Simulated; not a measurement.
# MgScAlO4: properties at the relaxed cell

This session takes MgScAlO4 and sets out to see whether it has a gap, which orbitals make up the states near it and how charge is shared and see how the gap depends on the functional.

Computed with an electronic-structure code (DFT PBE, scalar-relativistic, plane waves, PAW, unless a step's input says otherwise).

2 further runs of the same task are left out: 1 that didn't finish, 1 set aside as unsound or not needed.

## 1. Starting point

The structure is trigonal, space group R3m (No. 160). The conventional cell has a = 3.267 Å, b = 3.267 Å, c = 25.071 Å, α = 90.00°, β = 90.00°, γ = 120.00°. Around Mg (site symmetry 3m) lie 4 O at 1.97 to 2.00 Å. Sc (site symmetry 3m) is surrounded by 6 O at 2.15 Å. Al (site symmetry 3m) has 5 O at 1.87 to 1.89 Å as nearest neighbours. O (site symmetry 3m) has 3 Al at 1.89 Å as nearest neighbours. O (site symmetry 3m) is surrounded by 1 Al at 1.88 Å and 3 Mg at 1.97 Å. O (site symmetry 3m) is surrounded by 1 Mg at 2.00 Å and 3 Sc at 2.15 Å. O (site symmetry 3m) has 1 Al at 1.87 Å and 3 Sc at 2.15 Å as nearest neighbours.

Structure file:

```cif
data_structure
_symmetry_space_group_name_H-M 'R3m:H'
_symmetry_Int_Tables_number 160
_cell_length_a 3.2671
_cell_length_b 3.2671
_cell_length_c 25.0705
_cell_angle_alpha 90.000
_cell_angle_beta 90.000
_cell_angle_gamma 120.000
_cell_volume 231.76
loop_
_atom_site_label
_atom_site_type_symbol
_atom_site_symmetry_multiplicity
_atom_site_Wyckoff_symbol
_atom_site_fract_x
_atom_site_fract_y
_atom_site_fract_z
_atom_site_occupancy
Mg1 Mg 3 a 0.00000 0.00000 0.21722 1
Sc1 Sc 3 a 0.00000 0.00000 0.00458 1
Al1 Al 3 a 0.66667 0.33333 0.12004 1
O1 O 3 a 0.00000 0.00000 0.12076 1
O2 O 3 a 0.66667 0.33333 0.19522 1
O3 O 3 a 0.00000 0.00000 0.29694 1
O4 O 3 a 0.66667 0.33333 0.04554 1
```

It goes back to an entry of the Materials Project, which need not be the stable form.

It is the result of an earlier relaxation at this level (volume 11.04 Å³/atom; gap on the mesh: 4.24 eV).

## 2. Bands, states and charges

Input file input.yaml:

```yaml
crystal:
  lattice:
    - [1.6335745011, 0.9431446779, 8.3568351483]
    - [-1.6335745011, 0.9431446779, 8.3568351483]
    - [0.0, -1.8862893559, 8.3568351483]
  atoms:
    - { symbol: Mg, position: [0.7827798168, 0.7827798168, 0.7827798168] }
    - { symbol: Sc, position: [0.995419838, 0.995419838, 0.995419838] }
    - { symbol: Al, position: [0.2132894008, 0.2132894008, 0.2132894008] }
    - { symbol: O, position: [0.8792422936, 0.8792422936, 0.8792422936] }
    - { symbol: O, position: [0.1381116177, 0.1381116177, 0.1381116177] }
    - { symbol: O, position: [0.7030607412, 0.7030607412, 0.7030607412] }
    - { symbol: O, position: [0.2877929519, 0.2877929519, 0.2877929519] }
basis:
  ecutwfc: 420
kpoints:
  mp_grid: { grid: [12, 12, 12] }
  band_path:
    path:
      - [[0.0, 0.0, 0.0], [-0.5, -0.5, -0.5], [-0.5, -0.17515811, -0.82484189]]
      - [[-0.17515811, 0.17515811, -0.5], [0.0, 0.0, -0.5], [0.0, 0.0, 0.0], [0.0, 0.33757906, -0.33757906]]
      - [[-0.33757906, 0.0, -0.66242094], [-0.5, 0.0, -0.5], [0.0, 0.0, 0.0]]
    npoints: 14
hamiltonian:
  xc: pbe
scf:
  occupations: { method: gaussian, width: 0.02 }
  n_extra_bands: 17
output:
  forces: true
  stress: true
  eigenvalues: true
  populations: true
  dos: { projected: true, de: 0.02, nscf_kmesh: { grid: [18, 18, 18] } }
  bader: true
```

Launch:

```console
> dft run input.yaml --threads 2 --pin off --max-ram 5120MiB --backend cpu --events-out ev --progress --plain --runs-dir out
```

Standard output:

```text
Warning: RAYON_NUM_THREADS=2 ignored (pool sized by the plan → 2); use --threads N
basis.fft_grid_basis auto: the FFT boxes are laid along the combinations [[1, 0, -1], [0, 1, -1], [0, 0, 1]] of the cell's own vectors, 3.267, 3.267 and 8.567 Å long. The dense box has 24×24×60 points. Along the cell's own vectors, as sized, it would have 60×60×60, 6.25 times as many. Of the 6 symmetry operations that the crystal satisfies within crystal.symmetry.tolerance (time reversal apart; of a slab, those that keep its plane) the dense box along the cell's own vectors carries 6, and the one as laid loses 4 of those. basis.fft_grid_basis: typed keeps the cell's own vectors: state it where this run's energies or levels are differenced outside the engine with another run's, or held beside a run that keeps those vectors.
scf.n_extra_bands = 17 over 24 filled bands (N_el = 48.0): the run solves 41 bands
Engine: dft, aarch64-unknown-linux-gnu
Pseudopotentials: kind: paw
Pseudopotential: Mg, paw, valence charge 10, recommended cutoff 420 eV (normal), Mg.paw
Pseudopotential: Sc, paw, valence charge 11, recommended cutoff 420 eV (normal), Sc.paw
Pseudopotential: Al, paw, valence charge 3, recommended cutoff 420 eV (normal), Al.paw
Pseudopotential: O, paw, valence charge 6, recommended cutoff 420 eV (normal), O.paw
Functional definition: PBE
  parameter kappa = 0.804
  parameter beta = 0.06672455060314922
  exchange = pbe_x(kappa = kappa, mu = beta*pi^2/3)
  correlation = pbe_c(beta = beta)
Crystal: 7 atoms, lattice volume = 77.252 Å³
Basis set: ecut = 420 eV, 1527 PW (Γ), FFT grids on a1−a3, a2−a3, a3, exchange–correlation on 48×48×120 points (8 copies of the dense FFT grid, shifted against one another)
Bands: 41, of which v1, the nominal top of the filled ones, is band 24 counted from 1 (23 counted from 0)
Symmetry: 6 space group operations
Space group: R3m (ITA 160), of the structure as read, at distance tolerance 4.3e-5 Å
k-points: 189 of 1728 (time reversal used)
Non-local potential: Mg, projectors of the file, l = 0: 3, l = 1: 2, l = 2: 1
Non-local potential: Sc, projectors of the file, l = 0: 3, l = 1: 2, l = 2: 3, l = 3: 1
Non-local potential: Al, projectors of the file, l = 0: 2, l = 1: 2, l = 2: 1
Non-local potential: O, projectors of the file, l = 0: 2, l = 1: 2, l = 2: 1
PAW form: soft (Blöchl's): semilocal exchange-correlation on the pseudo side does not see the compensation charge
PAW one-centre angular grid: Mg, 110 points (default); XC on 64 Gauss nodes
PAW one-centre angular grid: Sc, 590 points (default); XC on 64 Gauss nodes
PAW one-centre angular grid: Al, 110 points (default); XC on 64 Gauss nodes
PAW one-centre angular grid: O, 110 points (default); XC on 64 Gauss nodes
Initial density: superposition of atomic densities (neutral atoms: chi_scale 0, normalization atom), corrected by the library's trained network
Initial wavefunctions: pseudopotential atomic-orbital guess
Functional: x = pbe(κ = 0.804, μ = 0.2195149727645171), c = pbe(β = 0.06672455060314922)
SCF iter   1: F=—  HF=-6878.533043 eV  |F-HF|=—  |Δ(HF+E_count)|=         —  Δρ=2.10e-3  dr2=4.65e-3  ethr=1.77e-3  ⟨swp⟩=6.0  Hψ=35552  notcnv=0  defer=251
preconditioner: auto → Resta (q_TF=auto, 2.520 Å⁻¹)  ε∞=3.2  [insulator: Δε(μ)=4.244 eV  Ē_g=16.275 eV  σ=0.020 eV  W_gap=1.00  n_scr=24 (ndim 8)  ℏωp=23.9 eV  f_vac=0.013  D(μ)=0.00/eV (n_scr^D=0)  ε∞_Penn≈3.2]
SCF iter   2: F=—  HF=-6878.532169 eV  |F-HF|=—  |Δ(HF+E_count)|=   8.75e-4  Δρ=1.06e-3  dr2=6.82e-4  ethr=9.69e-6  ⟨swp⟩=2.4  Hψ=14290  notcnv=0  defer=1867
SCF iter   3: F=—  HF=-6878.532269 eV  |F-HF|=—  |Δ(HF+E_count)|=   1.01e-4  Δρ=4.57e-4  dr2=1.79e-4  ethr=1.42e-6  ⟨swp⟩=2.0  Hψ=8448  notcnv=0  defer=1867
SCF iter   4: F=—  HF=-6878.532342 eV  |F-HF|=—  |Δ(HF+E_count)|=   7.28e-5  Δρ=1.40e-4  dr2=1.33e-5  ethr=3.74e-7  ⟨swp⟩=2.0  Hψ=8399  notcnv=0  defer=1867
SCF iter   5: F=—  HF=-6878.532353 eV  |F-HF|=—  |Δ(HF+E_count)|=   1.07e-5  Δρ=6.99e-5  dr2=2.98e-6  ethr=2.77e-8  ⟨swp⟩=2.0  Hψ=9860  notcnv=0  defer=1867
SCF iter   6: F=—  HF=-6878.532354 eV  |F-HF|=—  |Δ(HF+E_count)|=   5.34e-7  Δρ=1.97e-5  dr2=2.54e-7  ethr=6.21e-9  ⟨swp⟩=2.0  Hψ=8318  notcnv=0  defer=1867
SCF iter   7: F=-6878.532354 eV  HF=-6878.532354 eV  |F-HF|=2.64e-8  |Δ(HF+E_count)|=   2.12e-7  Δρ=6.07e-6  dr2=2.25e-8  ethr=2.08e-10  ⟨swp⟩=9.3  Hψ=37885  notcnv=0
SCF 1 converged in 7 iterations: F = -6878.532354 eV  dr2 = 2.25e-8
NSCF: frozen V_eff on 101 k-points
NSCF: frozen V_eff on 580 k-points
SCF converged after 7 iterations
Free energy (F): -6878.532354 eV
Harris-Foulkes:  -6878.532354 eV  (|F-HF|=2.64e-8)
Internal energy: -6878.532354 eV  (E = F + TS)
E sigma→0 (E₀):  -6878.532354 eV
Fermi energy:    9.048921 eV
--- Per-component energies (eV) ---
  E_band       = -477.549009
  E_kinetic    = 1074.494756
  E_local      = -3828.144033  (includes V_loc(G=0)·N_el)
  E_nonlocal   = 373.833741
  E_hartree    = 1385.247967
  E_xc         = -474.784221
  E_vxc        = -580.898113  (∫ρ·V_xc dr)
  E_paw        = -2346.147426  (= ΣΔE_a)
  E_vpaw       = -287.340943  (= ΣTr[D̂ρ^β])
  E_aug_tail   = 0.010063  (compensation charges beyond the density's cutoff)
  E_ewald      = -3063.043200
  E_smearing   = -0.000000  (= −TS)
  E_closure    = 0.000000  (closes the sum)
  Σ components = -6878.532354   (vs F -6878.532354, Δ=0.00e0)
--- Forces (eV/Å), atoms counted from 1 ---
  atom   1  Mg    -0.00000000     0.00000000    -0.00274959
  atom   2  Sc     0.00000000     0.00000000    -0.00300697
  atom   3  Al     0.00000000    -0.00000000     0.00099914
  atom   4  O     -0.00000000     0.00000000    -0.00178927
  atom   5  O      0.00000000    -0.00000000     0.00400541
  atom   6  O      0.00000000    -0.00000000     0.00093235
  atom   7  O     -0.00000000    -0.00000000     0.00167056
  max |Σ_I F_I| component: 6.16e-5 eV/Å
--- Stress (GPa, compression-positive) ---
       -0.009796       0.000000      -0.000000
        0.000000      -0.009796      -0.000000
       -0.000000      -0.000000       0.012322
  P = ⅓ Tr σ = -0.0024 GPa (-0.024 kbar)
--- Band table (eV; the first three rows and the last of 189) ---
  k-point 0: bands = ["-65.0590", "-40.3768", "-31.8225", "-31.8098", "-31.8098", "-19.1422", "-18.7997", "-18.7997", "-11.1359", "-9.5917", "-9.2547", "-8.4560", "2.5871", "3.9489", "4.0380", "4.0380", "4.7066", "4.7066", "4.7159", "6.0355", "6.0355", "6.6776", "6.6776", "6.8968", "11.1685", "11.7980", "11.7980", "12.3931", "13.9201", "14.6067", "14.6067", "15.6404", "16.7080", "18.4838", "18.4838", "20.2455", "22.1750", "22.1750", "22.3891", "24.4361", "24.4361"]
  k-point 1: bands = ["-65.0589", "-40.3735", "-31.8223", "-31.8118", "-31.8103", "-19.1333", "-18.8360", "-18.8057", "-11.0871", "-9.5459", "-9.2326", "-8.4851", "2.6560", "3.4747", "3.9900", "4.1581", "4.4588", "4.7492", "5.1751", "5.9388", "6.0229", "6.4285", "6.6203", "6.9016", "11.4723", "11.7869", "11.8911", "12.4015", "13.7320", "14.5960", "14.7542", "15.7864", "16.9969", "18.3091", "18.6519", "20.3031", "21.7104", "22.2266", "22.2635", "23.9765", "24.2104"]
  k-point 2: bands = ["-65.0585", "-40.3644", "-31.8221", "-31.8170", "-31.8115", "-19.1095", "-18.9327", "-18.8220", "-10.9493", "-9.4290", "-9.1723", "-8.5597", "2.7245", "2.9699", "3.8645", "3.9317", "4.4615", "4.8633", "5.3604", "5.8873", "5.9808", "6.0452", "6.4826", "6.8073", "11.7015", "12.1286", "12.2012", "12.4383", "13.5203", "14.5766", "14.9318", "16.1918", "17.5444", "18.0985", "19.1337", "20.2702", "20.9201", "21.8379", "22.4713", "23.5186", "23.7242"]
  k-point 188: bands = ["-65.0590", "-40.3768", "-31.8225", "-31.8098", "-31.8098", "-19.1423", "-18.7997", "-18.7997", "-11.1209", "-9.7425", "-9.0376", "-8.5383", "2.8395", "3.2906", "4.0430", "4.0430", "4.6946", "4.6946", "5.5961", "6.0544", "6.0544", "6.3016", "6.6657", "6.6657", "11.6852", "11.8004", "11.8004", "12.4061", "13.0768", "14.6026", "14.6026", "16.3108", "16.6769", "18.4883", "18.4883", "19.9250", "22.0353", "22.0353", "22.7437", "24.5348", "24.8269"]
--- Löwdin populations: 7 sites ---
  site symbol       q [e]
     0     Mg      8.4006
     1     Sc      9.7761
     2     Al      1.8094
     3      O      6.8533
     4      O      7.2055
     5      O      6.9012
     6      O      6.7676
  spilling = 0.005964 (of n_electrons = 48.000000)
--- Bader charges: 7 sites ---
  site symbol  charge [e]  shift [e]
     0     Mg      1.7141     0.0058
     1     Sc      2.0503     0.0004
     2     Al      2.5306     0.0016
     3      O     -1.7017     0.0008
     4      O     -1.6918     0.0041
     5      O     -1.4382     0.0015
     6      O     -1.4632     0.0002
  estimated error of the sums over rays = 3.4e-4 e
```

It took 2.4 min on 2 threads of Arm Neoverse V1, shared host; peak memory 1.2 GiB.

Per atom:

```
atom  Löwdin electrons  Bader charge (e)  Bader volume (Å³)
 Mg1              8.40             +1.71                5.0
 Sc2              9.78             +2.05                8.7
 Al3              1.81             +2.53                3.7
  O4              6.85             -1.70               14.6
  O5              7.21             -1.69               16.3
  O6              6.90             -1.44               15.7
  O7              6.77             -1.46               13.3
```

The Löwdin counts miss 0.29 of the 48 electrons, which the atomic orbitals do not span, so they are no charges.

bands.tsv at the labelled points (eV, zero at the valence-band top; the bands nearest the gap):

```tsv
point	band 21	band 22	band 23	band 24	band 25	band 26	band 27	band 28
Γ	-0.90	-0.26	-0.26	-0.04	4.23	4.86	4.86	5.46
T	-0.88	-0.63	-0.27	-0.27	4.75	4.86	4.86	5.47
H2	-1.43	-1.27	-0.89	-0.07	4.98	5.51	5.58	7.25
H0	-1.43	-1.27	-0.89	-0.07	4.98	5.51	5.58	7.25
L	-1.25	-1.06	-0.71	-0.27	4.47	5.53	5.93	7.00
Γ	-0.90	-0.26	-0.26	-0.04	4.23	4.86	4.86	5.46
S0	-1.52	-1.25	-0.88	-0.06	4.98	5.52	5.57	7.25
S2	-1.52	-1.25	-0.88	-0.06	4.98	5.52	5.57	7.25
F	-0.97	-0.94	-0.90	-0.47	4.48	5.57	5.93	6.93
Γ	-0.90	-0.26	-0.26	-0.04	4.23	4.86	4.86	5.46
```

Highest filled and lowest empty level along the path:

```
distance (1/Å)  highest filled (eV)  lowest empty (eV)
          0.00                -0.04               4.23
          0.11                -0.12               4.31
          0.21                -0.27               4.52
          0.32                -0.27               4.72
          0.55                -0.16               4.81
          0.91                -0.08               4.89
          1.27                -0.20               4.98
          1.63                -0.07               4.98
          1.77                -0.01               4.95
          1.96                -0.06               4.77
          2.15                -0.20               4.54
          2.38                -0.27               4.48
          2.70                -0.31               4.61
          3.02                -0.15               4.76
          3.34                -0.03               4.29
          3.69                -0.05               4.83
          4.07                -0.22               4.97
          4.44                 0.00               4.95
          4.71                -0.06               4.98
          4.89                -0.18               4.90
          5.07                -0.32               4.69
          5.25                -0.45               4.50
          5.50                -0.40               4.50
          5.83                -0.23               4.63
          6.15                -0.05               4.75
          6.48                -0.04               4.23
```

Counts of states by energy window (eV from the valence-band top), total and by projection:

```csv
from,to,total,Sc 3d,Al 3p,O 2p
-5,-4,1.24,0.04,0.13,0.95
-4,-3,4.32,0.21,0.27,3.56
-3,-2,5.15,0.43,0.11,4.28
-2,-1,6.29,0.42,0.05,5.60
-1,0,5.60,0.11,0.02,5.34
0,1,0.02,0.00,0.00,0.02
1,2,0.00,0.00,0.00,0.00
2,3,0.00,0.00,0.00,0.00
3,4,0.00,0.00,0.00,0.00
4,5,2.20,1.83,0.01,0.18
5,6,4.28,3.54,0.08,0.37
6,7,1.91,0.57,0.37,0.21
7,8,3.95,2.07,0.51,0.64
8,9,1.70,0.33,0.15,0.21
9,10,0.90,0.02,0.15,0.08
```

A further 25 or so states lie below the table's range.

## 3. Changed: xc r2scan, mixing.algorithm broyden, mixing.beta 0.3, ecutwfc left out

Input file input.yaml:

```yaml
crystal:
  lattice:
    - [1.6335745011, 0.9431446779, 8.3568351483]
    - [-1.6335745011, 0.9431446779, 8.3568351483]
    - [0.0, -1.8862893559, 8.3568351483]
  atoms:
    - { symbol: Mg, position: [0.7827798168, 0.7827798168, 0.7827798168] }
    - { symbol: Sc, position: [0.995419838, 0.995419838, 0.995419838] }
    - { symbol: Al, position: [0.2132894008, 0.2132894008, 0.2132894008] }
    - { symbol: O, position: [0.8792422936, 0.8792422936, 0.8792422936] }
    - { symbol: O, position: [0.1381116177, 0.1381116177, 0.1381116177] }
    - { symbol: O, position: [0.7030607412, 0.7030607412, 0.7030607412] }
    - { symbol: O, position: [0.2877929519, 0.2877929519, 0.2877929519] }
kpoints:
  mp_grid: { grid: [12, 12, 12] }
hamiltonian:
  xc: r2scan
scf:
  occupations: { method: gaussian, width: 0.02 }
  mixing: { algorithm: broyden, beta: 0.3 }
output:
  forces: true
  eigenvalues: true
  stress: true
```

Launch:

```console
> dft run input.yaml --threads 2 --pin off --max-ram 5120MiB --backend cpu --events-out ev --progress --plain --runs-dir out
```

Standard output (excerpt; [...] marks lines left out):

```text
Warning: RAYON_NUM_THREADS=2 ignored (pool sized by the plan → 2); use --threads N
[...]
[... 1 set-up line as earlier in the session ...]
Pseudopotential: Mg, paw, valence charge 10, recommended cutoff 500 eV (meta_gga), Mg.paw
Pseudopotential: Sc, paw, valence charge 11, recommended cutoff 500 eV (meta_gga), Sc.paw
Pseudopotential: Al, paw, valence charge 3, recommended cutoff 500 eV (meta_gga), Al.paw
[...]
  atom   4  O     -0.00000000     0.00000000    -0.03033462
  atom   5  O     -0.00000000    -0.00000000     0.11585469
  atom   6  O      0.00000000     0.00000000    -0.00363528
  atom   7  O     -0.00000000     0.00000000    -0.10075611
[...]
--- Stress (GPa, compression-positive) ---
       -4.498040       0.000000      -0.000000
        0.000000      -4.498040       0.000000
       -0.000000       0.000000      -4.820833
  P = ⅓ Tr σ = -4.6056 GPa (-46.056 kbar)
--- Band table (eV; the first three rows and the last of 189) ---
[...]
```

Wall time 54 s (2 threads of Arm Neoverse V1, shared host); peak memory 0.77 GiB.

```
    run     ending   energy change  pressure (GPa)  gap (eV)  force (eV/Å)  cycles     time
 step 2  converged               -             0.0      4.24          0.00       7  2.4 min
variant  converged  not comparable            -4.6      4.92          0.12      10     54 s
```

Total energies don't compare across a change of functional; the pressure goes from 0.0 to -4.6 GPa, the gap on the mesh goes from 4.24 to 4.92 eV and the largest force goes from 0.00 to 0.12 eV/Å. The cutoff changed too.

(Continued in part 2 of 4.)
